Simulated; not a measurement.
# An interface of Au on InP

Aim: for InP, build the interface, and read its line-up and energy.

The COD entry's cell or inner coordinates are ideal or old and differ from later refinements, so a difference from it is no clean test against experiment.

Program: an electronic-structure code. Level of theory: DFT PBE, scalar-relativistic, plane waves, PAW. These are calculated values, not measurements.

2 further runs of the same task are left out: 2 set aside as unsound or not needed.

### 1 Starting point

The structure is cubic, space group F-43m (No. 216). The conventional cell has a = 5.960 Å, b = 5.960 Å, c = 5.960 Å, α = 90.00°, β = 90.00°, γ = 90.00°. Around In (site symmetry -43m) lie 4 P at 2.58 Å. P (site symmetry -43m) is surrounded by 4 In at 2.58 Å.

Structure file:

```xyz
2
Lattice="0.0000 2.9800 2.9800 2.9800 0.0000 2.9800 2.9800 2.9800 0.0000" Properties=species:S:1:pos:R:3 pbc="T T T"
In    0.0000    0.0000    0.0000
P     4.4701    4.4701    4.4701
```

This cell was relaxed beforehand with the same method: volume 26.46 Å³/atom, gap on the mesh 0.44 eV.

### 2 Building the stack

6 atoms of Au (100) lie on 6 atoms of InP (100), with vacuum above and below. The planes that meet are In and Au. The film is shifted by (0.5, 0.5) of the plane's vectors.

The stack as built. Its planes from the bottom up:

| plane | atoms per cell | height over the lowest (Å) |
| --- | --- | --- |
| 1 | P | 0.00 |
| 2 | In | 1.49 |
| 3 | P | 2.98 |
| 4 | In | 4.47 |
| 5 | P | 5.96 |
| 6 | In | 7.45 |
| 7 | Au2 | 10.30 |
| 8 | Au2 | 12.33 |
| 9 | Au2 | 14.36 |

### 3 Relaxing the stack

Contents of input.yaml:

```yaml
crystal:
  lattice:
    - [4.2144047926, 0.0, 0.0]
    - [0.0, 4.2144047926, 0.0]
    - [0.0, 0.0, 29.362766475]
  atoms:
    - { symbol: P, position: [0.0, 0.5, 0.2554255236] }
    - { symbol: In, position: [0.5, 0.5, 0.3061706434] }
    - { symbol: P, position: [0.5, 0.0, 0.3569157632] }
    - { symbol: In, position: [0.0, 0.0, 0.4076608831] }
    - { symbol: P, position: [0.0, 0.5, 0.4584060029] }
    - { symbol: In, position: [0.5, 0.5, 0.5091511228] }
    - { symbol: Au, position: [0.0, 0.0, 0.6062128217] }
    - { symbol: Au, position: [0.5, 0.5, 0.6062128217] }
    - { symbol: Au, position: [0.5044716152, 0.0, 0.6753936491] }
    - { symbol: Au, position: [0.0044716152, 0.5, 0.6753936491] }
    - { symbol: Au, position: [0.0089432305, 0.0, 0.7445744764] }
    - { symbol: Au, position: [0.5089432305, 0.5, 0.7445744764] }
basis:
  ecutwfc: 420
kpoints:
  mp_grid: { grid: [8, 8, 1] }
hamiltonian:
  xc: pbe
scf:
  occupations: { method: gaussian, width: 0.1 }
output:
  forces: true
  eigenvalues: true
  populations: true
relax:
  adjacent_minimum: "off"
  f_tol: 0.03
  max_steps: 70
efield:
  axis: 3
  dipole_correction: true
  ramp_width: 0.04
```

Run with:

```
> dft run input.yaml --threads 4 --pin off --max-ram 10240MiB --backend cpu --events-out ev --progress --plain --runs-dir out
```

Log:

```text
Warning: RAYON_NUM_THREADS=4 ignored (pool sized by the plan → 4); use --threads N
Engine: dft, x86_64-unknown-linux-gnu
Pseudopotentials: kind: paw
Pseudopotential: P, paw, valence charge 5, recommended cutoff 420 eV (normal), P.paw
Pseudopotential: In, paw, valence charge 13, recommended cutoff 420 eV (normal), In.paw
Pseudopotential: Au, paw, valence charge 19, recommended cutoff 420 eV (normal), Au.paw
Functional definition: PBE
  parameter kappa = 0.804
  parameter beta = 0.06672455060314922
  exchange = pbe_x(kappa = kappa, mu = beta*pi^2/3)
  correlation = pbe_c(beta = beta)
Crystal: 12 atoms, lattice volume = 521.518 Å³
Basis set: ecut = 420 eV, 10047 PW (Γ), exchange–correlation on 60×60×400 points (8 copies of the dense FFT grid, shifted against one another)
Bands: 101, of which v1, the nominal top of the filled ones, is band 84 counted from 1 (83 counted from 0)
Symmetry: 2 space group operations
Space group: Pm (ITA 6), of the structure as read, at distance tolerance 8.0e-5 Å
k-points: 25 of 64 (time reversal used)
Non-local potential: P, projectors of the file, l = 0: 2, l = 1: 2, l = 2: 2
Non-local potential: In, projectors of the file, l = 0: 2, l = 1: 2, l = 2: 2, l = 3: 2
Non-local potential: Au, projectors of the file, l = 0: 3, l = 1: 2, l = 2: 2, l = 3: 1
PAW form: soft (Blöchl's): semilocal exchange-correlation on the pseudo side does not see the compensation charge
PAW one-centre angular grid: P, 110 points (default); XC on 64 Gauss nodes
PAW one-centre angular grid: In, 590 points (default); XC on 64 Gauss nodes
PAW one-centre angular grid: Au, 590 points (default); XC on 64 Gauss nodes
Initial density: superposition of atomic densities (neutral atoms: chi_scale 0, normalization atom), corrected by the library's trained network
Initial wavefunctions: pseudopotential atomic-orbital guess
Functional: x = pbe(κ = 0.804, μ = 0.2195149727645171), c = pbe(β = 0.06672455060314922)
SCF iter   1: F=—  HF=-97953.856814 eV  |F-HF|=—  |Δ(HF+E_count)|=         —  Δρ=2.89e-3  dr2=7.38e-1  ethr=1.77e-3  p=0.123 e·Å  D=4.27e-2 V/Å  ΔV_dip=-1.25 eV  dr2_dipole=2.36e-1  V_vac-E_F(+/−)=4.91/6.17 eV  ⟨swp⟩=7.8  Hψ=10766  notcnv=0  defer=50
efield: sawtooth ramp at fractional position 0.9800 (placed from the atoms, in the widest stretch of the axis that holds none; the zero of the levels goes with the place), width 0.0400; the density the first Hamiltonian is built on has a dipole p = 0.123 e·Å; the dipole correction subtracts the counter field D = 4.27e-2 V/Å, which shifts the + side's vacuum level by -1.25 eV against the − side's; the planar-averaged density in the ramp window peaks in size at 2.8e-5 e/Å³
preconditioner: auto → LDOS  [metal: Δε(μ)=0.021 eV  Ē_g=9.886 eV  σ=0.100 eV  W_gap=0.12  n_scr=108 (ndim 8)  ℏωp=17.8 eV  f_vac=0.421  D(μ)=5.72/eV (n_scr^D=12)  β→1.0]
SCF iter   2: F=—  HF=-97953.846188 eV  |F-HF|=—  |Δ(HF+E_count)|=   1.06e-2  Δρ=2.19e-3  dr2=5.78e-1  ethr=4.39e-4  p=0.109 e·Å  D=3.80e-2 V/Å  ΔV_dip=-1.11 eV  dr2_dipole=4.52e-1  V_vac-E_F(+/−)=5.14/6.26 eV  ⟨swp⟩=1.6  Hψ=2985  notcnv=0  defer=183
SCF iter   3: F=—  HF=-97953.837018 eV  |F-HF|=—  |Δ(HF+E_count)|=   9.17e-3  Δρ=5.65e-4  dr2=1.22e-2  ethr=3.44e-4  p=0.106 e·Å  D=3.67e-2 V/Å  ΔV_dip=-1.08 eV  dr2_dipole=1.68e-3  V_vac-E_F(+/−)=5.15/6.23 eV  ⟨swp⟩=1.0  Hψ=2292  notcnv=0  defer=183
SCF iter   4: F=—  HF=-97953.837188 eV  |F-HF|=—  |Δ(HF+E_count)|=   1.70e-4  Δρ=3.58e-4  dr2=2.23e-3  ethr=7.23e-6  p=0.106 e·Å  D=3.69e-2 V/Å  ΔV_dip=-1.08 eV  dr2_dipole=3.88e-4  V_vac-E_F(+/−)=5.15/6.23 eV  ⟨swp⟩=2.0  Hψ=3494  notcnv=0  defer=154
SCF iter   5: F=—  HF=-97953.836858 eV  |F-HF|=—  |Δ(HF+E_count)|=   3.30e-4  Δρ=1.57e-4  dr2=6.06e-4  ethr=1.33e-6  p=0.104 e·Å  D=3.59e-2 V/Å  ΔV_dip=-1.05 eV  dr2_dipole=1.14e-4  V_vac-E_F(+/−)=5.17/6.23 eV  ⟨swp⟩=2.1  Hψ=3527  notcnv=0  defer=144
SCF iter   6: F=—  HF=-97953.836820 eV  |F-HF|=—  |Δ(HF+E_count)|=   3.80e-5  Δρ=4.24e-5  dr2=7.73e-5  ethr=3.61e-7  p=0.104 e·Å  D=3.60e-2 V/Å  ΔV_dip=-1.06 eV  dr2_dipole=2.83e-5  V_vac-E_F(+/−)=5.17/6.23 eV  ⟨swp⟩=2.0  Hψ=3278  notcnv=0  defer=141
SCF iter   7: F=-97953.836816 eV  HF=-97953.836819 eV  |F-HF|=3.64e-6  |Δ(HF+E_count)|=   7.83e-7  Δρ=1.34e-5  dr2=5.21e-6  ethr=1.34e-8  p=0.103 e·Å  D=3.59e-2 V/Å  ΔV_dip=-1.05 eV  dr2_dipole=3.59e-8  V_vac-E_F(+/−)=5.17/6.23 eV  ⟨swp⟩=15.2  Hψ=13576  notcnv=0
SCF 1 converged in 7 iterations: F = -97953.836816 eV  dr2 = 5.21e-6
relax step   1: F+E_penalty+E_count = -97953.83681554 eV  Δ(F+E_penalty+E_count) = +0.000e0 eV  max|allowed force component| = 9.958e-1 eV/Å  Δτ_max = 0.0000 Å  (7 SCF iters, dr2 threshold 2.25e-5 eV, accepted)
[... from here on, the SCF cycles and remarks between the steps are left out ...]
relax step   2: F+E_penalty+E_count = -97953.92886989 eV  Δ(F+E_penalty+E_count) = -9.205e-2 eV  max|allowed force component| = 1.233e0 eV/Å  Δτ_max = 0.1947 Å  (6 SCF iters, dr2 threshold 6.20e-5 eV, accepted)
relax step   3: F+E_penalty+E_count = -97954.00156188 eV  Δ(F+E_penalty+E_count) = -7.269e-2 eV  max|allowed force component| = 1.403e-1 eV/Å  Δτ_max = 0.1140 Å  (5 SCF iters, dr2 threshold 9.50e-5 eV, accepted)
relax step   4: F+E_penalty+E_count = -97954.00817651 eV  Δ(F+E_penalty+E_count) = -6.615e-3 eV  max|allowed force component| = 3.626e-2 eV/Å  Δτ_max = 0.0408 Å  (7 SCF iters, dr2 threshold 1.23e-6 eV, accepted)
relax step   5: F+E_penalty+E_count = -97954.00919275 eV  Δ(F+E_penalty+E_count) = -1.016e-3 eV  max|allowed force component| = 2.914e-2 eV/Å  Δτ_max = 0.0378 Å  (7 SCF iters, accepted)
relax step   6: F+E_penalty+E_count = -97954.01019878 eV  Δ(F+E_penalty+E_count) = -1.006e-3 eV  max|allowed force component| = 2.625e-2 eV/Å  Δτ_max = 0.0183 Å  (6 SCF iters, accepted)
relax step   7: F+E_penalty+E_count = -97954.01188535 eV  Δ(F+E_penalty+E_count) = -1.687e-3 eV  max|allowed force component| = 4.214e-2 eV/Å  Δτ_max = 0.0250 Å  (6 SCF iters, accepted)
relax step   8: F+E_penalty+E_count = -97954.01534405 eV  Δ(F+E_penalty+E_count) = -3.459e-3 eV  max|allowed force component| = 6.236e-2 eV/Å  Δτ_max = 0.0362 Å  (5 SCF iters, dr2 threshold 1.44e-6 eV, accepted)
relax step   9: F+E_penalty+E_count = -97954.02252628 eV  Δ(F+E_penalty+E_count) = -7.182e-3 eV  max|allowed force component| = 8.986e-2 eV/Å  Δτ_max = 0.0517 Å  (5 SCF iters, dr2 threshold 3.89e-6 eV, accepted)
relax step  10: F+E_penalty+E_count = -97954.03685981 eV  Δ(F+E_penalty+E_count) = -1.433e-2 eV  max|allowed force component| = 1.247e-1 eV/Å  Δτ_max = 0.0706 Å  (5 SCF iters, dr2 threshold 8.07e-6 eV, accepted)
relax step  11: F+E_penalty+E_count = -97954.06439385 eV  Δ(F+E_penalty+E_count) = -2.753e-2 eV  max|allowed force component| = 1.660e-1 eV/Å  Δτ_max = 0.0943 Å  (5 SCF iters, dr2 threshold 1.55e-5 eV, accepted)
relax step  12: F+E_penalty+E_count = -97954.11476479 eV  Δ(F+E_penalty+E_count) = -5.037e-2 eV  max|allowed force component| = 2.098e-1 eV/Å  Δτ_max = 0.1213 Å  (5 SCF iters, dr2 threshold 2.76e-5 eV, accepted)
relax step  13: F+E_penalty+E_count = -97954.20276002 eV  Δ(F+E_penalty+E_count) = -8.800e-2 eV  max|allowed force component| = 2.490e-1 eV/Å  Δτ_max = 0.1516 Å  (6 SCF iters, dr2 threshold 4.40e-5 eV, accepted)
relax step  14: F+E_penalty+E_count = -97954.32885584 eV  Δ(F+E_penalty+E_count) = -1.261e-1 eV  max|allowed force component| = 2.869e-1 eV/Å  Δτ_max = 0.1721 Å  (7 SCF iters, dr2 threshold 6.20e-5 eV, accepted)
relax step  15: F+E_penalty+E_count = -97954.43644338 eV  Δ(F+E_penalty+E_count) = -1.076e-1 eV  max|allowed force component| = 1.829e-1 eV/Å  Δτ_max = 0.1614 Å  (7 SCF iters, dr2 threshold 8.23e-5 eV, accepted)
relax step  16: F+E_penalty+E_count = -97954.48586440 eV  Δ(F+E_penalty+E_count) = -4.942e-2 eV  max|allowed force component| = 2.865e-1 eV/Å  Δτ_max = 0.1946 Å  (8 SCF iters, dr2 threshold 1.36e-5 eV, accepted)
relax step  17: F+E_penalty+E_count = -97954.49994384 eV  Δ(F+E_penalty+E_count) = -1.408e-2 eV  max|allowed force component| = 7.337e-2 eV/Å  Δτ_max = 0.0698 Å  (5 SCF iters, dr2 threshold 3.33e-5 eV, accepted)
relax step  18: F+E_penalty+E_count = -97954.50325416 eV  Δ(F+E_penalty+E_count) = -3.310e-3 eV  max|allowed force component| = 2.298e-2 eV/Å  Δτ_max = 0.0578 Å  (8 SCF iters, accepted)
relax step  19: F+E_penalty+E_count = -97954.50387025 eV  Δ(F+E_penalty+E_count) = -6.161e-4 eV  max|allowed force component| = 1.077e-2 eV/Å  Δτ_max = 0.0411 Å  (7 SCF iters, accepted)
SCF converged after 7 iterations
Free energy (F): -97954.503870 eV
Harris-Foulkes:  -97954.503870 eV  (|F-HF|=2.59e-8)
Internal energy: -97954.471469 eV  (E = F + TS)
E sigma→0 (E₀):  -97954.487670 eV
Entropy (-TS):   -0.032401 eV (-2.700 meV/atom)
Fermi energy:    3.110858 eV
Dipole field:    D = 0.036638 V/Å  (p = 0.105594 e·Å, saw-weighted, corrected)
Work function:   Φ+ = 5.1210 eV   Φ− = 6.1968 eV
Levels:          The Fermi level and band energies are counted from a zero that moves with the ramp; work functions are not
--- Per-component energies (eV) ---
  E_band       = -3536.867664
  E_kinetic    = 4555.352459
  E_local      = -235365.771517  (includes V_loc(G=0)·N_el)
  E_nonlocal   = 1649.849959
  E_hartree    = 115431.636379
  E_xc         = -2188.310381
  E_vxc        = -2117.707712  (∫ρ·V_xc dr)
  E_paw        = -72415.910849  (= ΣΔE_a)
  E_vpaw       = -3107.379129  (= ΣTr[D̂ρ^β])
  E_aug_tail   = 0.008561  (compensation charges beyond the density's cutoff)
  E_efield     = 0.001934  (sawtooth field / dipole correction)
  E_vefield    = -14.425376  (∫n·V_field dr)
  E_ewald      = 90378.671985
  E_smearing   = -0.032401  (= −TS)
  E_closure    = 0.000000  (closes the sum)
  Σ components = -97954.503870   (vs F -97954.503870, Δ=0.00e0)
--- Forces (eV/Å), atoms counted from 1 ---
  atom   1  P      0.00365958     0.00000000     0.00119269
  atom   2  In    -0.00284731     0.00000000    -0.00115307
  atom   3  P      0.00422265     0.00000000    -0.00965413
  atom   4  In    -0.00304644     0.00000000     0.00832228
  atom   5  P     -0.00575743     0.00000000     0.01077294
  atom   6  In     0.00369988     0.00000000    -0.00766183
  atom   7  Au     0.00186008     0.00000000    -0.00320377
  atom   8  Au    -0.00372887     0.00000000    -0.00280228
  atom   9  Au     0.00243190     0.00000000     0.00248586
  atom  10  Au    -0.00136101     0.00000000    -0.00010477
  atom  11  Au     0.00751413     0.00000000     0.00083703
  atom  12  Au    -0.00664307     0.00000000     0.00097095
  max |Σ_I F_I| component: 4.08e-6 eV/Å
--- Band table (eV; the first three rows and the last of 25) ---
  k-point 0: bands = ["-102.1894", "-102.1005", "-102.0264", "-101.9847", "-101.5595", "-101.5484", "-53.6912", "-53.6463", "-53.6159", "-53.5578", "-53.5352", "-53.5224", "-53.4968", "-53.4946", "-53.4782", "-53.4366", "-53.4194", "-53.4188", "-53.0644", "-53.0615", "-52.9936", "-52.9900", "-52.9741", "-52.9648", "-11.4323", "-11.3461", "-11.3325", "-11.2790", "-11.2604", "-11.1264", "-11.0034", "-11.0018", "-10.9378", "-10.8963", "-10.5847", "-10.4908", "-10.4611", "-10.4107", "-10.3571", "-7.8170", "-6.9414", "-5.7562", "-5.3201", "-3.8595", "-2.9176", "-2.8006", "-2.7243", "-2.6685", "-2.5600", "-2.5575", "-2.0728", "-1.9539", "-1.8118", "-1.2558", "-1.2502", "-1.1477", "-0.8854", "-0.8519", "-0.7096", "-0.0295", "0.0692", "0.1082", "0.2061", "0.2351", "0.3426", "0.5903", "0.6426", "0.6808", "0.8949", "1.0201", "1.2147", "1.2589", "1.2793", "1.3055", "1.3321", "1.3562", "1.4502", "1.5457", "1.8677", "2.0854", "2.3098", "2.9645", "2.9731", "3.8392", "3.9686", "5.0608", "5.0795", "5.2677", "5.3530", "5.6295", "5.8948", "6.6988", "7.2335", "7.2865", "7.5488", "7.8320", "8.1314", "8.1819", "8.5330", "8.6351", "8.8373"]
[... 3 lines left out ...]
--- Relaxed structure (19 steps of the walk, 19 accepted, 0 SCFs on fresh bases) ---
  F+E_penalty+E_count = -97954.50387025 eV   max|allowed force component| = 1.077e-2 eV/Å
  atoms:
    - { symbol: P, position: [-0.24812917520105218, 0.49999999999999994, 0.2691349654482386] }
    - { symbol: In, position: [0.25197688046645383, 0.49999999999999994, 0.3180554453696976] }
    - { symbol: P, position: [0.25207069495595713, 0.0, 0.37142391627154] }
    - { symbol: In, position: [-0.24780642626195304, 0.0, 0.4202739127025093] }
    - { symbol: P, position: [-0.24734409609644217, 0.49999999999999994, 0.4728295550198646] }
    - { symbol: In, position: [0.2525441724409861, 0.49999999999999994, 0.5242832552505735] }
    - { symbol: Au, position: [0.25230272578103413, 0.0, 0.5894282855470837] }
    - { symbol: Au, position: [0.7527168111765449, 0.49999999999999994, 0.5945503619773737] }
    - { symbol: Au, position: [0.7518323127392278, 0.0, 0.6627641859290618] }
    - { symbol: Au, position: [0.25253196683030743, 0.49999999999999994, 0.6624004339106885] }
    - { symbol: Au, position: [0.2515050051342312, 0.0, 0.7308847127585917] }
    - { symbol: Au, position: [0.7526288194347042, 0.49999999999999994, 0.7300628032147762] }
--- Löwdin populations: 12 sites ---
  site symbol       q [e]
     0      P      5.1063
     1     In     12.7451
     2      P      5.2276
     3     In     12.7136
     4      P      5.2077
     5     In     13.1441
     6     Au     18.7186
     7     Au     18.7414
     8     Au     18.8339
     9     Au     18.8169
    10     Au     18.9271
    11     Au     18.9393
  spilling = 0.005229 (of n_electrons = 168.000000)
```

Wall time 21 min (4 threads of Intel Xeon at 2.50GHz (Skylake/Cascade Lake), shared host); peak memory 2 GiB.

The steps of the relaxation:

```csv
step,energy from step 1 (eV/cell),largest force component (eV/Å)
1,0.0000,0.9958
2,-0.0921,1.2332
3,-0.1647,0.1403
4,-0.1714,0.0363
5,-0.1724,0.0291
6,-0.1734,0.0262
7,-0.1751,0.0421
8,-0.1785,0.0624
9,-0.1857,0.0899
10,-0.2000,0.1247
11,-0.2276,0.1660
12,-0.2779,0.2098
13,-0.3659,0.2490
14,-0.4920,0.2869
15,-0.5996,0.1829
16,-0.6490,0.2865
17,-0.6631,0.0734
18,-0.6664,0.0230
19,-0.6671,0.0108
```

Step 1 is the start.

The cell repeats along c, and a dipole correction in the vacuum removes the field between the copies.

From the log: work function 5.12 eV (top face), 6.20 eV (bottom face); dipole along +c 0.106 e·Å per cell.

Plane-averaged electrostatic potential energy of an electron across the slab, counted from the Fermi level:

z (Å), V (eV) and a bar:
```
     2.06       6.20 ##############################
     2.64       6.20 ##############################
     3.23       6.20 ##############################
     3.52       6.20 ##############################
     4.11       6.20 ##############################
     4.70       6.19 ##############################
     5.29       6.18 ##############################
     5.58       6.16 ##############################
     6.17       6.01 ##############################
     6.75       5.19 ############################
     7.34       1.17 ######################
     7.63      -2.06 #################
     8.22      -3.06 ###############
     8.81      -2.41 ################
     9.40      -3.69 ##############
     9.69      -2.94 ###############
    10.28      -1.10 ##################
    10.86      -4.18 #############
    11.45      -2.50 ################
    11.75      -2.65 ################
    12.33      -4.30 #############
    12.92      -2.42 ################
    13.51      -3.11 ###############
    13.80      -4.42 #############
    14.39      -2.52 ################
    14.98      -3.51 ##############
    15.56      -4.20 #############
    15.86      -2.81 ###############
    16.44      -1.15 ##################
    17.03     -10.74 ##
    17.62     -11.95 
    17.91      -7.94 #######
    18.50      -1.17 ##################
    19.09     -10.58 ###
    19.67     -12.20 
    19.97      -8.38 ######
    20.55      -1.84 #################
    21.14     -11.02 ##
    21.73     -11.13 ##
    22.02      -6.31 ##########
    22.61       3.02 #########################
    23.20       4.72 ############################
    23.78       5.04 ############################
    24.08       5.09 ############################
    24.66       5.11 ############################
    25.25       5.12 ############################
    25.84       5.12 ############################
    26.13       5.12 ############################
    26.72       5.12 ############################
    27.31       5.12 ############################
```

Per atom:

| atom | Löwdin electrons |
| --- | --- |
| P1 | 5.11 |
| In2 | 12.75 |
| P3 | 5.23 |
| In4 | 12.71 |
| P5 | 5.21 |
| In6 | 13.14 |
| Au7 | 18.72 |
| Au8 | 18.74 |
| Au9 | 18.83 |
| Au10 | 18.82 |
| Au11 | 18.93 |
| Au12 | 18.94 |

The Löwdin counts miss 0.88 of the 168 electrons, which the atomic orbitals do not span, so they are no charges.

(Part 1 of 2 ends here.)
